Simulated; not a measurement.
# TiRh: energy over two strains, part 2 of 2

How does the energy of TiRh (P4/mmm, No. 123; 2 atoms in the cell) change over two coordinates at once? A grid of runs gives the map.

DFT r2SCAN, scalar-relativistic, plane waves, PAW. The steps go on from the part before.

## 4. The zero of the map

File input.yaml:

```yaml
crystal:
  lattice:
    - [2.948965312, 0.0, 0.0]
    - [0.0, 2.948965312, 0.0]
    - [0.0, 0.0, 3.3842943333]
  atoms:
    - { symbol: Ti, position: [0.5, 0.5, 0.5] }
    - { symbol: Rh, position: [0.0, 0.0, 0.0] }
basis:
  ecutwfc: 520.0
kpoints:
  mp_grid: { grid: [16, 16, 14] }
hamiltonian:
  xc: r2scan
scf:
  occupations: { method: methfessel_paxton, width: 0.2 }
output:
  forces: true
  stress: true
  eigenvalues: true
```

Launch:

```
dft run input.yaml --threads 1 --pin off --max-ram 2048MiB --backend cpu --events-out ev --progress --plain --runs-dir out
```

Output, shortened:

```text
Warning: RAYON_NUM_THREADS=1 ignored (pool sized by the plan → 1); use --threads N
[...]
Pseudopotentials: kind: paw
Pseudopotential: Ti, paw, valence charge 12, recommended cutoff 500 eV (meta_gga), Ti.paw
Pseudopotential: Rh, paw, valence charge 17, recommended cutoff 500 eV (meta_gga), Rh.paw
Functional definition: r2SCAN
[...]
Crystal: 2 atoms, lattice volume = 29.431 Å³
Basis set: ecut = 520 eV, 813 PW (Γ), exchange–correlation on 96×96×108 points (64 copies of the dense FFT grid, shifted against one another)
Bands: 19, of which v1, the nominal top of the filled ones, is band 15 counted from 1 (14 counted from 0)
Symmetry: 16 space group operations
Space group: P4/mmm (ITA 123), of the structure as read, at distance tolerance 3.1e-5 Å
k-points: 360 of 3584
[...]
SCF converged after 7 iterations
Stability not checked: this state was not tested for a lower state beside it, because cold or Methfessel-Paxton smearing, or corrected tetrahedra, fill the levels in a way that the test cannot read (fill_not_monotonic; see scf.lower_state_search)
Free energy (F): -8921.239013 eV
[...]
E sigma→0 (E₀):  -8921.238502 eV
Entropy (-TS):   -0.002043 eV (-1.021 meV/atom)
Fermi energy:    18.780129 eV
[...]
--- Forces (eV/Å), atoms counted from 1 ---
  atom   1  Ti     0.00000000     0.00000000     0.00000000
  atom   2  Rh     0.00000000     0.00000000     0.00000000
[...]
--- Stress (GPa, compression-positive) ---
       -0.047414       0.000000       0.000000
        0.000000      -0.047414       0.000000
        0.000000       0.000000       0.093293
  P = ⅓ Tr σ = -0.0005 GPa (-0.005 kbar)
--- Band table (eV; the first three rows and the last of 360) ---
  k-point 0: bands = ["-62.4195", "-41.1191", "-29.4890", "-29.4437", "-29.4437", "-16.2475", "-16.1310", "-16.1310", "10.8764", "13.2179", "13.4085", "16.1586", "16.1586", "16.9747", "19.0725", "20.1931", "21.4923", "21.5733", "21.5733"]
[...]
```

It took 11 s on 1 thread of Intel Xeon 6975P-C (Granite Rapids), shared host; peak memory 0.59 GiB.

## 5. The grid

The energy is mapped over two homogeneous strains (x along [1 0 0], y along [0 1 0], z along [0 0 1] of the conventional cell).

- normal strain along x: 5 values from −11.0 to 11.0 %
- normal strain along y: 5 values from −11.0 to 11.0 %

Nothing else is relaxed (symmetry fixes all fractional coordinates). Energies count from the relaxed crystal. Points are written as (first, second).

Of the runs on the grid, 8 are shown in the steps below; the others differ only in the two coordinates.

## 6. Point (0.0 %, 11.0 %)

input.yaml, as its differences from that of step 4:

```diff
@@ -3,3 +3,3 @@
     - [2.948965312, 0.0, 0.0]
-    - [0.0, 2.948965312, 0.0]
+    - [0.0, 3.2733514963, 0.0]
     - [0.0, 0.0, 3.3842943333]
```

Launch:

```
dft run input.yaml --threads 1 --pin off --max-ram 2048MiB --backend cpu --events-out ev --progress --plain --runs-dir out
```

Output, shortened:

```text
Warning: RAYON_NUM_THREADS=1 ignored (pool sized by the plan → 1); use --threads N
[...]
Pseudopotentials: kind: paw
Pseudopotential: Ti, paw, valence charge 12, recommended cutoff 500 eV (meta_gga), Ti.paw
Pseudopotential: Rh, paw, valence charge 17, recommended cutoff 500 eV (meta_gga), Rh.paw
Functional definition: r2SCAN
[...]
Crystal: 2 atoms, lattice volume = 32.669 Å³
Basis set: ecut = 520 eV, 887 PW (Γ), exchange–correlation on 96×100×108 points (64 copies of the dense FFT grid, shifted against one another)
Bands: 19, of which v1, the nominal top of the filled ones, is band 15 counted from 1 (14 counted from 0)
Symmetry: 8 space group operations
Space group: Pmmm (ITA 47), of the structure as read, at distance tolerance 3.2e-5 Å
k-points: 648 of 3584
[...]
SCF converged after 8 iterations
Stability not checked: this state was not tested for a lower state beside it, because cold or Methfessel-Paxton smearing, or corrected tetrahedra, fill the levels in a way that the test cannot read (fill_not_monotonic; see scf.lower_state_search)
Free energy (F): -8921.012476 eV
[...]
E sigma→0 (E₀):  -8921.012710 eV
Entropy (-TS):   0.000933 eV (0.466 meV/atom)
Fermi energy:    16.484173 eV
[...]
--- Forces (eV/Å), atoms counted from 1 ---
  atom   1  Ti    -0.00000000     0.00000000     0.00000000
  atom   2  Rh    -0.00000000     0.00000000     0.00000000
[...]
--- Stress (GPa, compression-positive) ---
      -11.955417       0.000000       0.000000
        0.000000     -18.992513       0.000000
        0.000000       0.000000     -18.127231
  P = ⅓ Tr σ = -16.3584 GPa (-163.584 kbar)
--- Band table (eV; the first three rows and the last of 648) ---
  k-point 0: bands = ["-64.3567", "-43.5936", "-31.4263", "-31.4236", "-31.3557", "-18.7038", "-18.6895", "-18.5646", "9.1132", "11.7482", "11.8608", "13.9063", "14.6712", "14.8159", "16.7504", "17.8525", "18.8918", "18.8998", "18.9164"]
[...]
```

Run time: 23 s. Hardware: 1 thread of Intel Xeon 6975P-C (Granite Rapids), shared host; peak memory 0.78 GiB.

On the map this point reads 113 meV/atom.

## 7. Grid point (11.0 %, 11.0 %)

input.yaml, as its differences from that of step 6:

```diff
@@ -2,3 +2,3 @@
   lattice:
-    - [2.948965312, 0.0, 0.0]
+    - [3.2733514963, 0.0, 0.0]
     - [0.0, 3.2733514963, 0.0]
```

Launch:

```
dft run input.yaml --threads 1 --pin off --max-ram 2048MiB --backend cpu --events-out ev --progress --plain --runs-dir out
```

Output, shortened:

```text
[...]
SCF converged after 9 iterations
Stability not checked: this state was not tested for a lower state beside it, because cold or Methfessel-Paxton smearing, or corrected tetrahedra, fill the levels in a way that the test cannot read (fill_not_monotonic; see scf.lower_state_search)
Free energy (F): -8920.525651 eV
[...]
E sigma→0 (E₀):  -8920.525411 eV
Entropy (-TS):   -0.000960 eV (-0.480 meV/atom)
Fermi energy:    14.576840 eV
[...]
--- Forces (eV/Å), atoms counted from 1 ---
  atom   1  Ti     0.00000000     0.00000000     0.00000000
  atom   2  Rh     0.00000000     0.00000000     0.00000000
[...]
--- Stress (GPa, compression-positive) ---
      -26.981902       0.000000       0.000000
        0.000000     -26.981902       0.000000
        0.000000       0.000000     -25.610584
  P = ⅓ Tr σ = -26.5248 GPa (-265.248 kbar)
--- Band table (eV; the first three rows and the last of 360) ---
  k-point 0: bands = ["-66.1616", "-45.8476", "-33.2200", "-33.2200", "-33.2078", "-20.9265", "-20.9141", "-20.9141", "7.5600", "10.4106", "10.4345", "12.5530", "12.5530", "12.7121", "15.1352", "15.3717", "16.4542", "16.4671", "16.4671"]
[...]
```

Run time: 18 s. Hardware: 1 thread of Intel Xeon 6975P-C (Granite Rapids), shared host; peak memory 0.64 GiB.

Energy on the map's scale: 357 meV/atom.

## 8. Grid point (0.0 %, 5.5 %)

input.yaml, as its differences from that of step 7:

```diff
@@ -2,4 +2,4 @@
   lattice:
-    - [3.2733514963, 0.0, 0.0]
-    - [0.0, 3.2733514963, 0.0]
+    - [2.948965312, 0.0, 0.0]
+    - [0.0, 3.1111584042, 0.0]
     - [0.0, 0.0, 3.3842943333]
```

Launch:

```
dft run input.yaml --threads 1 --pin off --max-ram 2048MiB --backend cpu --events-out ev --progress --plain --runs-dir out
```

Output, shortened:

```text
[...]
SCF converged after 8 iterations
Stability not checked: this state was not tested for a lower state beside it, because cold or Methfessel-Paxton smearing, or corrected tetrahedra, fill the levels in a way that the test cannot read (fill_not_monotonic; see scf.lower_state_search)
Free energy (F): -8921.171801 eV
[...]
E sigma→0 (E₀):  -8921.171514 eV
Entropy (-TS):   -0.001149 eV (-0.574 meV/atom)
Fermi energy:    17.619347 eV
[...]
--- Forces (eV/Å), atoms counted from 1 ---
  atom   1  Ti     0.00000000     0.00000000     0.00000000
  atom   2  Rh     0.00000000     0.00000000     0.00000000
[...]
--- Stress (GPa, compression-positive) ---
       -7.079374       0.000000       0.000000
        0.000000     -11.995354       0.000000
        0.000000       0.000000      -9.542375
  P = ⅓ Tr σ = -9.5390 GPa (-95.390 kbar)
--- Band table (eV; the first three rows and the last of 648) ---
  k-point 0: bands = ["-63.4441", "-42.4087", "-30.5097", "-30.5077", "-30.4475", "-17.5273", "-17.4745", "-17.3999", "9.9407", "12.4476", "12.5948", "14.9397", "15.3882", "15.8117", "17.9281", "18.9395", "20.1237", "20.1650", "20.1814"]
[...]
```

Wall time 25 s (1 thread of Intel Xeon 6975P-C (Granite Rapids), shared host); peak memory 0.76 GiB.

Energy on the map's scale: 34 meV/atom.

## 9. Point (−5.5 %, 0.0 %)

input.yaml, as its differences from that of step 8:

```diff
@@ -2,4 +2,4 @@
   lattice:
-    - [2.948965312, 0.0, 0.0]
-    - [0.0, 3.1111584042, 0.0]
+    - [2.7867722198, 0.0, 0.0]
+    - [0.0, 2.948965312, 0.0]
     - [0.0, 0.0, 3.3842943333]
```

Launch:

```
dft run input.yaml --threads 1 --pin off --max-ram 2048MiB --backend cpu --events-out ev --progress --plain --runs-dir out
```

Output, shortened:

```text
Warning: RAYON_NUM_THREADS=1 ignored (pool sized by the plan → 1); use --threads N
[...]
Pseudopotentials: kind: paw
Pseudopotential: Ti, paw, valence charge 12, recommended cutoff 500 eV (meta_gga), Ti.paw
Pseudopotential: Rh, paw, valence charge 17, recommended cutoff 500 eV (meta_gga), Rh.paw
Functional definition: r2SCAN
[...]
Crystal: 2 atoms, lattice volume = 27.812 Å³
Basis set: ecut = 520 eV, 769 PW (Γ), exchange–correlation on 96×96×108 points (64 copies of the dense FFT grid, shifted against one another)
Bands: 19, of which v1, the nominal top of the filled ones, is band 15 counted from 1 (14 counted from 0)
Symmetry: 8 space group operations
Space group: Pmmm (ITA 47), of the structure as read, at distance tolerance 3.0e-5 Å
k-points: 648 of 3584
[...]
SCF converged after 8 iterations
Stability not checked: this state was not tested for a lower state beside it, because cold or Methfessel-Paxton smearing, or corrected tetrahedra, fill the levels in a way that the test cannot read (fill_not_monotonic; see scf.lower_state_search)
Free energy (F): -8921.142224 eV
[...]
E sigma→0 (E₀):  -8921.141632 eV
Entropy (-TS):   -0.002370 eV (-1.185 meV/atom)
Fermi energy:    19.982562 eV
[...]
--- Forces (eV/Å), atoms counted from 1 ---
  atom   1  Ti    -0.00000000     0.00000000     0.00000000
  atom   2  Rh     0.00000000     0.00000000     0.00000000
[...]
--- Stress (GPa, compression-positive) ---
       20.544873       0.000000       0.000000
        0.000000       8.728626       0.000000
        0.000000       0.000000      10.695280
  P = ⅓ Tr σ = 13.3229 GPa (133.229 kbar)
--- Band table (eV; the first three rows and the last of 648) ---
  k-point 0: bands = ["-61.2312", "-39.6815", "-28.3368", "-28.2788", "-28.1690", "-14.8310", "-14.7237", "-14.5813", "11.9478", "14.0699", "14.3279", "17.0113", "17.6102", "18.3813", "20.1435", "21.6789", "23.0746", "23.1425", "23.1776"]
[...]
```

Run time: 20 s. Hardware: 1 thread of Intel Xeon 6975P-C (Granite Rapids), shared host; peak memory 0.73 GiB.

That is 48 meV/atom from the zero.

## 10. Grid point (−5.5 %, 11.0 %)

input.yaml, as its differences from that of step 9:

```diff
@@ -3,3 +3,3 @@
     - [2.7867722198, 0.0, 0.0]
-    - [0.0, 2.948965312, 0.0]
+    - [0.0, 3.2733514963, 0.0]
     - [0.0, 0.0, 3.3842943333]
```

Launch:

```
dft run input.yaml --threads 1 --pin off --max-ram 2048MiB --backend cpu --events-out ev --progress --plain --runs-dir out
```

Output, shortened:

```text
[...]
SCF converged after 9 iterations
Stability not checked: this state was not tested for a lower state beside it, because cold or Methfessel-Paxton smearing, or corrected tetrahedra, fill the levels in a way that the test cannot read (fill_not_monotonic; see scf.lower_state_search)
Free energy (F): -8921.058179 eV
[...]
E sigma→0 (E₀):  -8921.058473 eV
Entropy (-TS):   0.001176 eV (0.588 meV/atom)
Fermi energy:    17.542551 eV
[...]
--- Forces (eV/Å), atoms counted from 1 ---
  atom   1  Ti     0.00000000    -0.00000000     0.00000000
  atom   2  Rh    -0.00000000     0.00000000     0.00000000
[...]
--- Stress (GPa, compression-positive) ---
        4.945870      -0.000000      -0.000000
       -0.000000     -13.974551       0.000000
       -0.000000       0.000000     -12.816291
  P = ⅓ Tr σ = -7.2817 GPa (-72.817 kbar)
--- Band table (eV; the first three rows and the last of 648) ---
  k-point 0: bands = ["-63.2556", "-42.2492", "-30.3503", "-30.3469", "-30.1733", "-17.3879", "-17.3749", "-17.1018", "10.0599", "12.5268", "12.6891", "14.6909", "16.0308", "16.1669", "17.5747", "19.3128", "20.3600", "20.3948", "20.4193"]
[...]
```

Wall time 27 s (1 thread of Intel Xeon 6975P-C (Granite Rapids), shared host); peak memory 0.75 GiB.

That is 90 meV/atom from the zero.

## 11. Grid point (5.5 %, 11.0 %)

input.yaml, as its differences from that of step 10:

```diff
@@ -2,3 +2,3 @@
   lattice:
-    - [2.7867722198, 0.0, 0.0]
+    - [3.1111584042, 0.0, 0.0]
     - [0.0, 3.2733514963, 0.0]
```

Launch:

```
dft run input.yaml --threads 1 --pin off --max-ram 2048MiB --backend cpu --events-out ev --progress --plain --runs-dir out
```

Output, shortened:

```text
Warning: RAYON_NUM_THREADS=1 ignored (pool sized by the plan → 1); use --threads N
[...]
Pseudopotentials: kind: paw
Pseudopotential: Ti, paw, valence charge 12, recommended cutoff 500 eV (meta_gga), Ti.paw
Pseudopotential: Rh, paw, valence charge 17, recommended cutoff 500 eV (meta_gga), Rh.paw
Functional definition: r2SCAN
[...]
Crystal: 2 atoms, lattice volume = 34.465 Å³
Basis set: ecut = 520 eV, 927 PW (Γ), exchange–correlation on 96×100×108 points (64 copies of the dense FFT grid, shifted against one another)
Bands: 19, of which v1, the nominal top of the filled ones, is band 15 counted from 1 (14 counted from 0)
Symmetry: 8 space group operations
Space group: Pmmm (ITA 47), of the structure as read, at distance tolerance 3.3e-5 Å
k-points: 648 of 3584
[...]
SCF converged after 8 iterations
Stability not checked: this state was not tested for a lower state beside it, because cold or Methfessel-Paxton smearing, or corrected tetrahedra, fill the levels in a way that the test cannot read (fill_not_monotonic; see scf.lower_state_search)
Free energy (F): -8920.811594 eV
[...]
E sigma→0 (E₀):  -8920.812131 eV
Entropy (-TS):   0.002148 eV (1.074 meV/atom)
Fermi energy:    15.518461 eV
[...]
--- Forces (eV/Å), atoms counted from 1 ---
  atom   1  Ti    -0.00000000     0.00000000     0.00000000
  atom   2  Rh     0.00000000     0.00000000     0.00000000
[...]
--- Stress (GPa, compression-positive) ---
      -22.995165       0.000000       0.000000
        0.000000     -22.680873       0.000000
        0.000000       0.000000     -21.840670
  P = ⅓ Tr σ = -22.5056 GPa (-225.056 kbar)
--- Band table (eV; the first three rows and the last of 648) ---
  k-point 0: bands = ["-65.3232", "-44.7838", "-32.3779", "-32.3746", "-32.3690", "-19.8742", "-19.8567", "-19.8223", "8.2870", "11.0481", "11.1042", "13.2004", "13.5198", "13.6709", "15.9461", "16.5360", "17.5934", "17.6135", "17.6135"]
[...]
```

Run time: 28 s. Hardware: 1 thread of Intel Xeon 6975P-C (Granite Rapids), shared host; peak memory 0.8 GiB.

On the map this point reads 214 meV/atom.

## 12. Grid point (−5.5 %, −5.5 %)

input.yaml, as its differences from that of step 11:

```diff
@@ -2,4 +2,4 @@
   lattice:
-    - [3.1111584042, 0.0, 0.0]
-    - [0.0, 3.2733514963, 0.0]
+    - [2.7867722198, 0.0, 0.0]
+    - [0.0, 2.7867722198, 0.0]
     - [0.0, 0.0, 3.3842943333]
```

Launch:

```
dft run input.yaml --threads 1 --pin off --max-ram 2048MiB --backend cpu --events-out ev --progress --plain --runs-dir out
```

Output, shortened:

```text
[...]
SCF converged after 7 iterations
Stability not checked: this state was not tested for a lower state beside it, because cold or Methfessel-Paxton smearing, or corrected tetrahedra, fill the levels in a way that the test cannot read (fill_not_monotonic; see scf.lower_state_search)
Free energy (F): -8920.954939 eV
[...]
E sigma→0 (E₀):  -8920.954801 eV
Entropy (-TS):   -0.000552 eV (-0.276 meV/atom)
Fermi energy:    21.284746 eV
[...]
--- Forces (eV/Å), atoms counted from 1 ---
  atom   1  Ti     0.00000000     0.00000000     0.00000000
  atom   2  Rh    -0.00000000     0.00000000     0.00000000
[...]
--- Stress (GPa, compression-positive) ---
       32.333894       0.000000       0.000000
        0.000000      32.333894       0.000000
        0.000000       0.000000      24.728544
  P = ⅓ Tr σ = 29.7988 GPa (297.988 kbar)
--- Band table (eV; the first three rows and the last of 360) ---
  k-point 0: bands = ["-59.9902", "-38.2220", "-27.1282", "-26.9531", "-26.9531", "-13.3733", "-13.1583", "-13.1583", "13.0936", "14.9804", "15.2980", "18.5142", "18.5142", "19.8167", "21.4140", "23.1018", "24.6586", "24.7850", "24.7850"]
[...]
```

Wall time 11 s (1 thread of Intel Xeon 6975P-C (Granite Rapids), shared host); peak memory 0.58 GiB.

On the map this point reads 142 meV/atom.

## 13. Point (5.5 %, 5.5 %)

input.yaml, as its differences from that of step 12:

```diff
@@ -2,4 +2,4 @@
   lattice:
-    - [2.7867722198, 0.0, 0.0]
-    - [0.0, 2.7867722198, 0.0]
+    - [3.1111584042, 0.0, 0.0]
+    - [0.0, 3.1111584042, 0.0]
     - [0.0, 0.0, 3.3842943333]
```

Launch:

```
dft run input.yaml --threads 1 --pin off --max-ram 2048MiB --backend cpu --events-out ev --progress --plain --runs-dir out
```

Output, shortened:

```text
Warning: RAYON_NUM_THREADS=1 ignored (pool sized by the plan → 1); use --threads N
[...]
Pseudopotentials: kind: paw
Pseudopotential: Ti, paw, valence charge 12, recommended cutoff 500 eV (meta_gga), Ti.paw
Pseudopotential: Rh, paw, valence charge 17, recommended cutoff 500 eV (meta_gga), Rh.paw
Functional definition: r2SCAN
[...]
Crystal: 2 atoms, lattice volume = 32.758 Å³
Basis set: ecut = 520 eV, 873 PW (Γ), exchange–correlation on 96×96×108 points (64 copies of the dense FFT grid, shifted against one another)
Bands: 19, of which v1, the nominal top of the filled ones, is band 15 counted from 1 (14 counted from 0)
Symmetry: 16 space group operations
Space group: P4/mmm (ITA 123), of the structure as read, at distance tolerance 3.2e-5 Å
k-points: 360 of 3584
[...]
SCF converged after 8 iterations
Stability not checked: this state was not tested for a lower state beside it, because cold or Methfessel-Paxton smearing, or corrected tetrahedra, fill the levels in a way that the test cannot read (fill_not_monotonic; see scf.lower_state_search)
Free energy (F): -8921.029980 eV
[...]
E sigma→0 (E₀):  -8921.029439 eV
Entropy (-TS):   -0.002163 eV (-1.081 meV/atom)
Fermi energy:    16.565415 eV
[...]
--- Forces (eV/Å), atoms counted from 1 ---
  atom   1  Ti     0.00000000     0.00000000     0.00000000
  atom   2  Rh     0.00000000     0.00000000     0.00000000
[...]
--- Stress (GPa, compression-positive) ---
      -17.932131       0.000000       0.000000
        0.000000     -17.932131       0.000000
        0.000000       0.000000     -15.637034
  P = ⅓ Tr σ = -17.1671 GPa (-171.671 kbar)
--- Band table (eV; the first three rows and the last of 360) ---
  k-point 0: bands = ["-64.4415", "-43.6484", "-31.4914", "-31.4901", "-31.4901", "-18.7488", "-18.6977", "-18.6977", "9.0628", "11.7162", "11.8095", "14.2034", "14.2034", "14.6543", "16.9882", "17.6269", "18.7861", "18.8257", "18.8257"]
[...]
```

Wall time 12 s (1 thread of Intel Xeon 6975P-C (Granite Rapids), shared host); peak memory 0.62 GiB.

That is 105 meV/atom from the zero.

## 14. Energy over the grid

15 points were computed, 10 more follow by symmetry. Energies in meV/atom, from the relaxed crystal:

```csv
"normal strain along y (%) ↓, normal strain along x (%) →",−11.0,−5.5,0.0,5.5,11.0
11.0,184,90,113,214,357
5.5,174,43,34,105,214
0.0,224,48,0,34,113
−5.5,370,142,48,43,90
−11.0,660,370,224,174,184
```

The pressure (GPa) at each point:

| normal strain along y (%) ↓, normal strain along x (%) → | −11.0 | −5.5 | 0.0 | 5.5 | 11.0 |
| --- | --- | --- | --- | --- | --- |
| 11.0 | 6 | −7 | −16 | −23 | −27 |
| 5.5 | 17 | 1 | −10 | −17 | −23 |
| 0.0 | 32 | 13 | 0 | −10 | −16 |
| −5.5 | 52 | 30 | 13 | 1 | −7 |
| −11.0 | 78 | 52 | 32 | 17 | 6 |

## 15. Summary of results

This closing draws on all 2 parts. Changes of volume or cell count from the first structure of part 1.

```
              quantity                                                                       value
          relaxed cell   a = 2.949 Å, b = 2.949 Å, c = 3.384 Å, α = 90.00°, β = 90.00°, γ = 90.00°
  space group (0.01 Å)                                                            P4/mmm (No. 123)
                volume                                                               14.72 Å³/atom
          lowest point                                                  (0.0 %, 0.0 %), 0 meV/atom
highest computed point                           (−11.0 %, −11.0 %), 660 meV/atom above the lowest
        pressure (GPa)  −27 at (11.0 %, 11.0 %) to 78 at (−11.0 %, −11.0 %); 0 at the lowest point
   time for all points                                              5 min on 1 thread, shared host
```

What this shows: The cell shrank by 1.6 % in volume on relaxing. The shape changed too: the edges of the input's cell moved by -1.3, -1.3, +1.0 %. The lowest computed point is at (0.0 %, 0.0 %), which is the relaxed crystal itself. The grid shows no other well, apart from its symmetry copies. The highest computed point, (−11.0 %, −11.0 %), lies 660 meV/atom above the lowest. Round the minimum the valley is somewhat tilted: raising normal strain along x shifts the best value of normal strain along y downwards (coupling k₁₂/√(k₁₁k₂₂) about 0.5). 
